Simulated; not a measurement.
# LaSi2Ru3: elastic constants, part 4 of 4

Aim: for LaSi2Ru3, relax the cell, relax to small forces and stress and compute the elastic constants.

DFT PBEsol, scalar-relativistic, plane waves, PAW. The steps go on from the part before.

## (5) Elastic constants, atoms relaxed

Input file input.yaml:

```yaml
crystal:
  lattice:
    - [5.618658711, 0.0, 0.0]
    - [-2.8093293555, 4.865901179, 0.0]
    - [0.0, 0.0, 3.5893472899]
  atoms:
    - { symbol: La, position: [0.0, 0.0, 0.0] }
    - { symbol: Si, position: [0.3333333333, 0.6666666667, 0.0] }
    - { symbol: Si, position: [0.6666666667, 0.3333333333, 0.0] }
    - { symbol: Ru, position: [0.0, 0.5, 0.5] }
    - { symbol: Ru, position: [0.5, 0.5, 0.5] }
    - { symbol: Ru, position: [0.5, 0.0, 0.5] }
basis:
  ecutwfc: 420
kpoints:
  mp_grid: { grid: [9, 9, 10] }
hamiltonian:
  xc: pbesol
scf:
  occupations: { method: fermi_dirac, width: 0.15 }
output:
  forces: true
  stress: true
  eigenvalues: true
elastic:
  mode: relaxed_ion
  amplitude: 0.005
  stencil: two_point
```

Started as:

```sh
dft run input.yaml --threads 2 --pin off --max-ram 5120MiB --backend cpu --events-out ev --progress --plain --runs-dir out
```

Standard output:

```text
Warning: RAYON_NUM_THREADS=2 ignored (pool sized by the plan → 2); use --threads N
band count auto-derived: 45 (N_el = 67.0; filled up to band 34; 41 by the electrons, moments and atoms)
Engine: dft, x86_64-unknown-linux-gnu
Pseudopotentials: kind: paw
Pseudopotential: La, paw, valence charge 11, recommended cutoff 420 eV (normal), La.paw
Pseudopotential: Si, paw, valence charge 4, recommended cutoff 420 eV (normal), Si.paw
Pseudopotential: Ru, paw, valence charge 16, recommended cutoff 420 eV (normal), Ru.paw
Functional definition: PBEsol
  exchange = pbesol_x
  correlation = pbesol_c
Crystal: 6 atoms, lattice volume = 98.132 Å³
Basis set: ecut = 420 eV, 1919 PW (Γ), exchange–correlation on 80×80×50 points (8 copies of the dense FFT grid, shifted against one another)
Bands: 45, of which v1, the nominal top of the filled ones, is band 34 counted from 1 (33 counted from 0)
Symmetry: 24 space group operations
Space group: P6/mmm (ITA 191), of the structure as read, at distance tolerance 4.6e-5 Å
k-points: 72 of 810
Non-local potential: La, projectors of the file, l = 0: 3, l = 1: 2, l = 2: 2, l = 3: 3
Non-local potential: Si, projectors of the file, l = 0: 2, l = 1: 2, l = 2: 2
Non-local potential: Ru, projectors of the file, l = 0: 3, l = 1: 2, l = 2: 2, l = 3: 1
PAW form: soft (Blöchl's): semilocal exchange-correlation on the pseudo side does not see the compensation charge
PAW frozen core: La, regenerated for the run's functional, and the local potential with it (the file was generated under x = pbe(κ = 0.804, μ = 0.2195149727645171), c = pbe(β = 0.06672455060314922))
PAW frozen core: Si, regenerated for the run's functional, and the local potential with it (the file was generated under x = pbe(κ = 0.804, μ = 0.2195149727645171), c = pbe(β = 0.06672455060314922))
PAW frozen core: Ru, regenerated for the run's functional, and the local potential with it (the file was generated under x = pbe(κ = 0.804, μ = 0.2195149727645171), c = pbe(β = 0.06672455060314922))
PAW one-centre angular grid: La, 590 points (default); XC on 64 Gauss nodes
PAW one-centre angular grid: Si, 110 points (default); XC on 64 Gauss nodes
PAW one-centre angular grid: Ru, 590 points (default); XC on 64 Gauss nodes
Initial density: superposition of atomic densities (neutral atoms: chi_scale 0, normalization atom), corrected by the library's trained network
Initial wavefunctions: pseudopotential atomic-orbital guess
Functional: x = pbesol(κ = 0.804, μ = 0.12345679012345678), c = pbesol(β = 0.046)
SCF iter   1: F=—  HF=-24857.859709 eV  |F-HF|=—  |Δ(HF+E_count)|=         —  Δρ=8.56e-3  dr2=8.29e-2  ethr=1.77e-3  ⟨swp⟩=5.3  Hψ=11302  notcnv=0
preconditioner: auto → Kerker (q_TF=auto, 2.560 Å⁻¹)  [metal: Δε(μ)=0.011 eV  Ē_g=7.355 eV  σ=0.150 eV  W_gap=0.02  n_scr=26 (ndim 8)  ℏωp=24.0 eV  f_vac=0.000  D(μ)=5.11/eV (n_scr^D=44)]
SCF iter   2: F=—  HF=-24857.848528 eV  |F-HF|=—  |Δ(HF+E_count)|=   1.12e-2  Δρ=3.29e-3  dr2=1.31e-2  ethr=1.24e-4  ⟨swp⟩=1.1  Hψ=3832  notcnv=0
SCF iter   3: F=—  HF=-24857.846567 eV  |F-HF|=—  |Δ(HF+E_count)|=   1.96e-3  Δρ=8.33e-4  dr2=4.35e-4  ethr=1.96e-5  ⟨swp⟩=2.2  Hψ=5031  notcnv=0
SCF iter   4: F=—  HF=-24857.846490 eV  |F-HF|=—  |Δ(HF+E_count)|=   7.74e-5  Δρ=2.19e-4  dr2=5.22e-5  ethr=6.49e-7  ⟨swp⟩=2.3  Hψ=5660  notcnv=0
SCF iter   5: F=—  HF=-24857.846458 eV  |F-HF|=—  |Δ(HF+E_count)|=   3.21e-5  Δρ=4.00e-5  dr2=1.06e-6  ethr=7.79e-8  ⟨swp⟩=2.5  Hψ=4780  notcnv=0
SCF iter   6: F=—  HF=-24857.846461 eV  |F-HF|=—  |Δ(HF+E_count)|=   3.13e-6  Δρ=9.59e-6  dr2=8.79e-8  ethr=1.59e-9  ⟨swp⟩=2.1  Hψ=5090  notcnv=0
SCF iter   7: F=—  HF=-24857.846461 eV  |F-HF|=—  |Δ(HF+E_count)|=   3.56e-9  Δρ=3.58e-6  dr2=1.35e-8  ethr=1.31e-10  ⟨swp⟩=2.5  Hψ=5299  notcnv=0
SCF iter   8: F=—  HF=-24857.846461 eV  |F-HF|=—  |Δ(HF+E_count)|=   1.27e-9  Δρ=5.64e-7  dr2=6.42e-10  ethr=2.02e-11  ⟨swp⟩=2.2  Hψ=4680  notcnv=0
SCF iter   9: F=—  HF=-24857.846461 eV  |F-HF|=—  |Δ(HF+E_count)|=  9.46e-11  Δρ=1.21e-7  dr2=1.42e-11  ethr=9.58e-13 (applied; sched 1.00e-12)  ⟨swp⟩=2.0  Hψ=4983  notcnv=0
SCF iter  10: F=—  HF=-24857.846461 eV  |F-HF|=—  |Δ(HF+E_count)|=  7.28e-12  Δρ=3.03e-8  dr2=8.97e-13  ethr=2.12e-14 (applied; sched 1.00e-12)  ⟨swp⟩=2.0  Hψ=5521  notcnv=0
SCF iter  11: F=-24857.846461 eV  HF=-24857.846461 eV  |F-HF|=3.64e-12  |Δ(HF+E_count)|=  3.64e-12  Δρ=7.77e-9  dr2=4.81e-14  ethr=1.00e-12  ⟨swp⟩=4.3  Hψ=10973  notcnv=0
SCF 1 converged in 11 iterations: F = -24857.846461 eV  dr2 = 4.81e-14
Crystal: 6 atoms, lattice volume = 97.642 Å³
Basis set: ecut = 420 eV, 1911 PW (Γ), exchange–correlation on 80×80×50 points (8 copies of the dense FFT grid, shifted against one another)
Symmetry: 8 space group operations
k-points: 150 of 810
Initial density: handed on by an earlier stage of this run
Initial wavefunctions: pseudopotential atomic-orbital guess (no wavefunctions were taken with the density)
iter 1 solved again at ethr=3.82e-4 eV; its pass at ethr=3.10e-3 eV (dr2=2.56e-1 eV) is discarded
SCF iter   1: F=—  HF=-24857.900002 eV  |F-HF|=—  |Δ(HF+E_count)|=         —  Δρ=1.59e-2  dr2=2.64e-1  ethr=3.82e-4  ⟨swp⟩=1.0  Hψ=31076  notcnv=0
preconditioner: auto → Kerker (q_TF=auto, 2.562 Å⁻¹)  [metal: Δε(μ)=0.011 eV  Ē_g=7.446 eV  σ=0.150 eV  W_gap=0.02  n_scr=26 (ndim 8)  ℏωp=24.1 eV  f_vac=0.000  D(μ)=5.09/eV (n_scr^D=44)]
SCF iter   2: F=—  HF=-24857.850661 eV  |F-HF|=—  |Δ(HF+E_count)|=   4.93e-2  Δρ=5.41e-3  dr2=2.98e-2  ethr=3.82e-4  ⟨swp⟩=2.4  Hψ=9098  notcnv=0
SCF iter   3: F=—  HF=-24857.844365 eV  |F-HF|=—  |Δ(HF+E_count)|=   6.30e-3  Δρ=1.05e-3  dr2=1.22e-3  ethr=4.45e-5  ⟨swp⟩=2.1  Hψ=9948  notcnv=0
SCF iter   4: F=—  HF=-24857.844348 eV  |F-HF|=—  |Δ(HF+E_count)|=   1.72e-5  Δρ=1.59e-4  dr2=3.00e-5  ethr=1.82e-6  ⟨swp⟩=2.3  Hψ=11259  notcnv=0
SCF iter   5: F=—  HF=-24857.844318 eV  |F-HF|=—  |Δ(HF+E_count)|=   3.00e-5  Δρ=4.45e-5  dr2=1.98e-6  ethr=4.48e-8  ⟨swp⟩=2.1  Hψ=11006  notcnv=0
SCF iter   6: F=—  HF=-24857.844318 eV  |F-HF|=—  |Δ(HF+E_count)|=   3.49e-7  Δρ=6.37e-6  dr2=4.19e-8  ethr=2.96e-9  ⟨swp⟩=2.4  Hψ=10856  notcnv=0
SCF iter   7: F=—  HF=-24857.844318 eV  |F-HF|=—  |Δ(HF+E_count)|=   1.82e-9  Δρ=1.64e-6  dr2=4.15e-9  ethr=6.26e-11  ⟨swp⟩=2.4  Hψ=10819  notcnv=0
SCF iter   8: F=—  HF=-24857.844318 eV  |F-HF|=—  |Δ(HF+E_count)|=  5.20e-10  Δρ=3.64e-7  dr2=2.10e-10  ethr=6.19e-12  ⟨swp⟩=2.3  Hψ=10533  notcnv=0
SCF iter   9: F=—  HF=-24857.844318 eV  |F-HF|=—  |Δ(HF+E_count)|=  4.37e-11  Δρ=8.17e-8  dr2=1.30e-11  ethr=3.14e-13 (applied; sched 1.00e-12)  ⟨swp⟩=2.2  Hψ=10001  notcnv=0
SCF iter  10: F=—  HF=-24857.844318 eV  |F-HF|=—  |Δ(HF+E_count)|=  3.64e-12  Δρ=2.47e-8  dr2=1.00e-12  ethr=1.94e-14 (applied; sched 1.00e-12)  ⟨swp⟩=2.3  Hψ=11045  notcnv=0
SCF iter  11: F=-24857.844318 eV  HF=-24857.844318 eV  |F-HF|=0.00e0  |Δ(HF+E_count)|=  3.64e-12  Δρ=8.03e-9  dr2=8.55e-14  ethr=1.00e-12  ⟨swp⟩=4.0  Hψ=22667  notcnv=0
SCF 2 converged in 11 iterations: F = -24857.844318 eV  dr2 = 8.55e-14
relax step   1: F+E_penalty+E_count = -24857.84431755 eV  Δ(F+E_penalty+E_count) = +0.000e0 eV  max|allowed force component| = 3.133e-3 eV/Å  Δτ_max = 0.0000 Å  (11 SCF iters, accepted)
[... from here on, the SCF cycles and remarks between the steps are left out ...]
relax step   2: F+E_penalty+E_count = -24857.84431839 eV  Δ(F+E_penalty+E_count) = -8.460e-7 eV  max|allowed force component| = 1.245e-3 eV/Å  Δτ_max = 0.0002 Å  (7 SCF iters, accepted)
relax step   3: F+E_penalty+E_count = -24857.84431855 eV  Δ(F+E_penalty+E_count) = -1.586e-7 eV  max|allowed force component| = 2.462e-8 eV/Å  Δτ_max = 0.0001 Å  (11 SCF iters, accepted)
relax step   1: F+E_penalty+E_count = -24857.84434997 eV  Δ(F+E_penalty+E_count) = +0.000e0 eV  max|allowed force component| = 2.807e-3 eV/Å  Δτ_max = 0.0000 Å  (12 SCF iters, accepted)
relax step   2: F+E_penalty+E_count = -24857.84435078 eV  Δ(F+E_penalty+E_count) = -8.062e-7 eV  max|allowed force component| = 2.777e-7 eV/Å  Δτ_max = 0.0003 Å  (7 SCF iters, accepted)
relax step   1: F+E_penalty+E_count = -24857.84567468 eV  Δ(F+E_penalty+E_count) = +0.000e0 eV  max|allowed force component| = 6.112e-4 eV/Å  Δτ_max = 0.0000 Å  (10 SCF iters, accepted)
relax step   2: F+E_penalty+E_count = -24857.84567471 eV  Δ(F+E_penalty+E_count) = -3.235e-8 eV  max|allowed force component| = 2.399e-4 eV/Å  Δτ_max = 0.0000 Å  (11 SCF iters, accepted)
relax step   3: F+E_penalty+E_count = -24857.84567472 eV  Δ(F+E_penalty+E_count) = -5.897e-9 eV  max|allowed force component| = 1.059e-6 eV/Å  Δτ_max = 0.0000 Å  (11 SCF iters, accepted)
relax step   1: F+E_penalty+E_count = -24857.84567468 eV  Δ(F+E_penalty+E_count) = +0.000e0 eV  max|allowed force component| = 6.112e-4 eV/Å  Δτ_max = 0.0000 Å  (10 SCF iters, accepted)
relax step   2: F+E_penalty+E_count = -24857.84567471 eV  Δ(F+E_penalty+E_count) = -3.236e-8 eV  max|allowed force component| = 2.399e-4 eV/Å  Δτ_max = 0.0000 Å  (11 SCF iters, accepted)
relax step   3: F+E_penalty+E_count = -24857.84567472 eV  Δ(F+E_penalty+E_count) = -5.890e-9 eV  max|allowed force component| = 1.059e-6 eV/Å  Δτ_max = 0.0000 Å  (11 SCF iters, accepted)
iter 1 solved again at ethr=1.00e-12 eV; its pass at ethr=3.10e-3 eV (dr2=2.81e-10 eV) is discarded
SCF iter   1: F=—  HF=-24857.845696 eV  |F-HF|=—  |Δ(HF+E_count)|=         —  Δρ=9.26e-7  dr2=3.90e-10  ethr=1.00e-12  ⟨swp⟩=2.0  Hψ=43970  notcnv=0
SCF iter   2: F=—  HF=-24857.845675 eV  |F-HF|=—  |Δ(HF+E_count)|=   2.16e-5  Δρ=3.92e-7  dr2=6.32e-11  ethr=5.82e-13 (applied; sched 1.00e-12)  ⟨swp⟩=3.0  Hψ=22972  notcnv=0
SCF iter   3: F=—  HF=-24857.845675 eV  |F-HF|=—  |Δ(HF+E_count)|=  7.28e-12  Δρ=2.72e-7  dr2=3.09e-11  ethr=9.44e-14 (applied; sched 1.00e-12)  ⟨swp⟩=1.1  Hψ=10374  notcnv=0
SCF iter   4: F=—  HF=-24857.845675 eV  |F-HF|=—  |Δ(HF+E_count)|=    0.00e0  Δρ=1.58e-7  dr2=1.12e-11  ethr=4.60e-14 (applied; sched 1.00e-12)  ⟨swp⟩=1.1  Hψ=10371  notcnv=0
SCF iter   5: F=—  HF=-24857.845675 eV  |F-HF|=—  |Δ(HF+E_count)|=    0.00e0  Δρ=1.28e-7  dr2=7.44e-12  ethr=1.68e-14 (applied; sched 1.00e-12)  ⟨swp⟩=1.2  Hψ=10403  notcnv=0
SCF iter   6: F=—  HF=-24857.845675 eV  |F-HF|=—  |Δ(HF+E_count)|=    0.00e0  Δρ=1.11e-7  dr2=5.65e-12  ethr=1.11e-14 (applied; sched 1.00e-12)  ⟨swp⟩=1.1  Hψ=10377  notcnv=0
SCF iter   7: F=—  HF=-24857.845675 eV  |F-HF|=—  |Δ(HF+E_count)|=    0.00e0  Δρ=6.15e-8  dr2=1.70e-12  ethr=8.44e-15 (applied; sched 1.00e-12)  ⟨swp⟩=1.1  Hψ=10374  notcnv=0
SCF iter   8: F=—  HF=-24857.845675 eV  |F-HF|=—  |Δ(HF+E_count)|=  3.64e-12  Δρ=2.13e-8  dr2=2.07e-13  ethr=2.54e-15 (applied; sched 1.00e-12)  ⟨swp⟩=1.5  Hψ=11093  notcnv=0
SCF iter   9: F=—  HF=-24857.845675 eV  |F-HF|=—  |Δ(HF+E_count)|=  3.64e-12  Δρ=1.80e-8  dr2=1.49e-13  ethr=3.09e-16 (applied; sched 1.00e-12)  ⟨swp⟩=1.3  Hψ=10474  notcnv=0
iter 10 did not close the SCF: its close was put off for the readings that it lacked (scf_convergence_deferred on its scf_iter line)
SCF iter  10: F=-24857.845675 eV  HF=-24857.845675 eV  |F-HF|=0.00e0  |Δ(HF+E_count)|=    0.00e0  Δρ=4.54e-10  dr2=1.71e-16  ethr=2.22e-16 (applied; sched 1.00e-12)  ⟨swp⟩=2.0  Hψ=14019  notcnv=0
iter 11 did not close the SCF: its close was put off for the readings that it lacked (scf_convergence_deferred on its scf_iter line)
SCF iter  11: F=-24857.845675 eV  HF=-24857.845675 eV  |F-HF|=7.28e-12  |Δ(HF+E_count)|=  7.28e-12  Δρ=1.59e-10  dr2=1.78e-17  ethr=1.49e-16 (applied; sched 1.00e-12)  ⟨swp⟩=1.0  Hψ=10360  notcnv=0
iter 12 did not close the SCF: its close was put off for the readings that it lacked (scf_convergence_deferred on its scf_iter line)
SCF iter  12: F=-24857.845675 eV  HF=-24857.845675 eV  |F-HF|=3.64e-12  |Δ(HF+E_count)|=  7.28e-12  Δρ=8.53e-11  dr2=4.70e-18  ethr=1.49e-16 (applied; sched 1.00e-12)  ⟨swp⟩=1.0  Hψ=10353  notcnv=0
iter 13 did not close the SCF: its close was put off for the readings that it lacked (scf_convergence_deferred on its scf_iter line)
SCF iter  13: F=-24857.845675 eV  HF=-24857.845675 eV  |F-HF|=3.64e-12  |Δ(HF+E_count)|=  3.64e-12  Δρ=4.38e-11  dr2=7.07e-19  ethr=1.49e-16 (applied; sched 1.00e-12)  ⟨swp⟩=1.0  Hψ=10352  notcnv=0
SCF iter  14: F=-24857.845675 eV  HF=-24857.845675 eV  |F-HF|=0.00e0  |Δ(HF+E_count)|=  3.64e-12  Δρ=8.88e-12  dr2=6.41e-20  ethr=1.00e-12  ⟨swp⟩=2.0  Hψ=22496  notcnv=0
SCF 18 converged in 14 iterations: F = -24857.845675 eV  dr2 = 6.41e-20
SCF converged after 11 iterations
Free energy (F): -24857.846461 eV
Harris-Foulkes:  -24857.846461 eV  (|F-HF|=3.64e-12)
Internal energy: -24857.475749 eV  (E = F + TS)
E sigma→0 (E₀):  -24857.661105 eV
Entropy (-TS):   -0.370712 eV (-61.785 meV/atom)
Fermi energy:    16.417400 eV
--- Per-component energies (eV) ---
  E_band       = -356.333733
  E_kinetic    = 1832.281336
  E_local      = -5867.621045  (includes V_loc(G=0)·N_el)
  E_nonlocal   = 1187.954128
  E_hartree    = 2098.678891
  E_xc         = -821.934872
  E_vxc        = -964.516348  (∫ρ·V_xc dr)
  E_paw        = -16528.067670  (= ΣΔE_a)
  E_vpaw       = -741.789058  (= ΣTr[D̂ρ^β])
  E_aug_tail   = -0.000514  (compensation charges beyond the density's cutoff)
  E_ewald      = -6759.758522
  E_core_change = 0.992519  (= ΣΔE_core)
  E_smearing   = -0.370712  (= −TS)
  E_closure    = 0.000000  (closes the sum)
  Σ components = -24857.846461   (vs F -24857.846461, Δ=0.00e0)
--- Forces (eV/Å), atoms counted from 1 ---
  atom   1  La     0.00000000     0.00000000     0.00000000
  atom   2  Si    -0.00000000    -0.00000000     0.00000000
  atom   3  Si    -0.00000000     0.00000000     0.00000000
  atom   4  Ru     0.00000000     0.00000000     0.00000000
  atom   5  Ru     0.00000000    -0.00000000     0.00000000
  atom   6  Ru     0.00000000     0.00000000     0.00000000
  max |Σ_I F_I| component: 1.85e-17 eV/Å
--- Stress (GPa, compression-positive) ---
       -0.000077       0.000000       0.000000
        0.000000      -0.000077       0.000000
        0.000000       0.000000      -0.000187
  P = ⅓ Tr σ = -0.0001 GPa (-0.001 kbar)
--- Band table (eV; the first three rows and the last of 72) ---
  k-point 0: bands = ["-55.6035", "-55.5501", "-55.5501", "-26.1842", "-25.7775", "-25.7775", "-25.7125", "-25.6483", "-25.6483", "-25.3906", "-25.3906", "-25.2562", "-15.3205", "0.8232", "0.8232", "1.4189", "5.8391", "9.9584", "10.7187", "10.7187", "11.1121", "11.5674", "12.9755", "13.2716", "13.2716", "13.9317", "13.9317", "15.9395", "15.9395", "16.0839", "16.0839", "16.4928", "16.5476", "16.5476", "16.8614", "18.2895", "18.3542", "18.9936", "18.9936", "19.3473", "19.3473", "19.3822", "19.4447", "19.4447", "19.5329"]
[... 3 lines left out ...]
--- Elastic constants: 3 strain directions × 2 members + reference (group order 24) ---
  dense FFT box of the reference and of every strained cell: 40×40×25
  strains applied: 11, 33, 23; error gains: componentwise 1.00 (the most a stress slope's error grows in a printed constant), spectral 1.41 (1 for all six strains in a standard setting)
  C = ∂σ_k/∂η_j (tension-positive GPa; Voigt order 11 22 33 23 13 12):
       277.411    109.227    159.758      0.000      0.000      0.000
       109.227    277.411    159.758      0.000      0.000     -0.000
       159.721    159.721    269.305      0.000      0.000      0.000
         0.000      0.000      0.000    102.388      0.000      0.000
         0.000      0.000      0.000      0.000    102.388      0.000
        -0.000      0.000     -0.000      0.000      0.000     84.092
  reference stress σ⁰ (GPa):      0.000      0.000      0.000     -0.000     -0.000     -0.000
  C* (energy form; C + prestress term) asymmetry max|C*_kj − C*_jk| = 3.652e-2 GPa — a small one proves nothing (zero by symmetry where the batch's group is 432, −43m or m−3m); a large one is finite-difference/SCF noise where every solve meets its electron count
  moduli (Voigt/Reuss/Hill, GPa): K = 186.84/185.44/186.14   G = 84.13/77.60/80.87   E = 211.91   ν = 0.310
  mechanically stable: yes (min eigenvalue of sym C = 84.09 GPa)
  the stresses are not corrected for the forces that the relaxations left standing (`elastic.f_tol`)
  strain η (Voigt 11):  stress-route row diagonal C_11 = 277.41 GPa, energy-path curvature d²(F+E_count+ΔE)/dδ²/Ω₀ = 277.40 GPa
         δ    σ_11 (GPa)             F (eV)   n_scf  n_hpsi   n_pw
    -5.000e-3      -1.4060      -24857.8443186      14  139077   1944   relax 3 steps, max|allowed force component| 2.46e-8 eV/Å
     5.000e-3       1.3681      -24857.8443508      14  139159   1952   relax 2 steps, max|allowed force component| 2.78e-7 eV/Å
  strain η (Voigt 33):  stress-route row diagonal C_33 = 269.30 GPa, energy-path curvature d²(F+E_count+ΔE)/dδ²/Ω₀ = 269.31 GPa
         δ    σ_33 (GPa)             F (eV)   n_scf  n_hpsi   n_pw
    -5.000e-3      -1.3580      -24857.8443888      10   62400   1944   relax 0 steps, max|allowed force component| 2.22e-16 eV/Å
     5.000e-3       1.3350      -24857.8444112       8   53048   1951   relax 0 steps, max|allowed force component| 3.70e-17 eV/Å
  strain η (Voigt 23):  stress-route row diagonal C_44 = 102.39 GPa, energy-path curvature d²(F+E_count+ΔE)/dδ²/Ω₀ = 102.39 GPa
         δ    σ_23 (GPa)             F (eV)   n_scf  n_hpsi   n_pw
    -5.000e-3      -0.5119      -24857.8456747      14  213052   1944   relax 3 steps, max|allowed force component| 1.06e-6 eV/Å
     5.000e-3       0.5119      -24857.8456747      14  213124   1944   relax 3 steps, max|allowed force component| 1.06e-6 eV/Å
```

Run time: 15 min. Hardware: 2 threads of AMD EPYC (Zen 3), shared host; peak memory 1.1 GiB.

Derived from the tensor and the density, 8.432 g/cm³, with v_l = √((B+4G/3)/ρ), v_t = √(G/ρ), v_m = [(2/v_t³+1/v_l³)/3]^(−1/3) and Θ = (ħ/k_B)·v_m·(6π²n/V)^(1/3):

| quantity | value |
| --- | --- |
| bulk modulus B | 186.1 GPa |
| shear modulus G | 80.9 GPa |
| B/G | 2.30 |
| universal anisotropy index | 0.43 |
| sound speeds v_l, v_t | 5905, 3097 m/s |
| Debye temperature Θ | 406 K |

Young's modulus by Cartesian direction:

| direction | E (GPa) |
| --- | --- |
| (1, 0, 0) | 182 |
| (0, 1, 0) | 182 |
| (0, 0, 1) | 137 |
| (1, 1, 0) | 182 |
| (1, 0, 1) | 242 |
| (0, 1, 1) | 242 |
| (1, 1, 1) | 244 |

## (6) Outcome

The summary covers parts 1 to 4. Changes of volume or cell count from the first structure of part 1.

| quantity | value |
| --- | --- |
| relaxed cell | a = 5.619 Å, b = 5.619 Å, c = 3.589 Å, α = 90.00°, β = 90.00°, γ = 120.00° |
| space group (0.01 Å) | P6/mmm (No. 191) |
| volume | 16.36 Å³/atom |
| C11, C12, C44 (relaxed-ion) | 277, 109, 102 GPa |
| C33, C13, C66 (relaxed-ion) | 269, 160, 84 GPa |
| B, G, E (Hill) (relaxed-ion) | 186, 81, 212 GPa |
| Poisson ratio (relaxed-ion) | 0.31 |
| Debye temperature | 406 K |

What this shows: The relaxed volume is 3.5 % smaller than at the start. The shape changed too: the edges of the input's cell moved by -3.1, -3.1, +2.8 %. It is stable against strain: the least eigenvalue of C is 84 GPa. B/G = 2.30 lies over 1.75, which by Pugh's rule of thumb suggests ductile behaviour; Young's modulus ranges from about 137 to 247 GPa with direction. Spin-orbit coupling is left out for La.
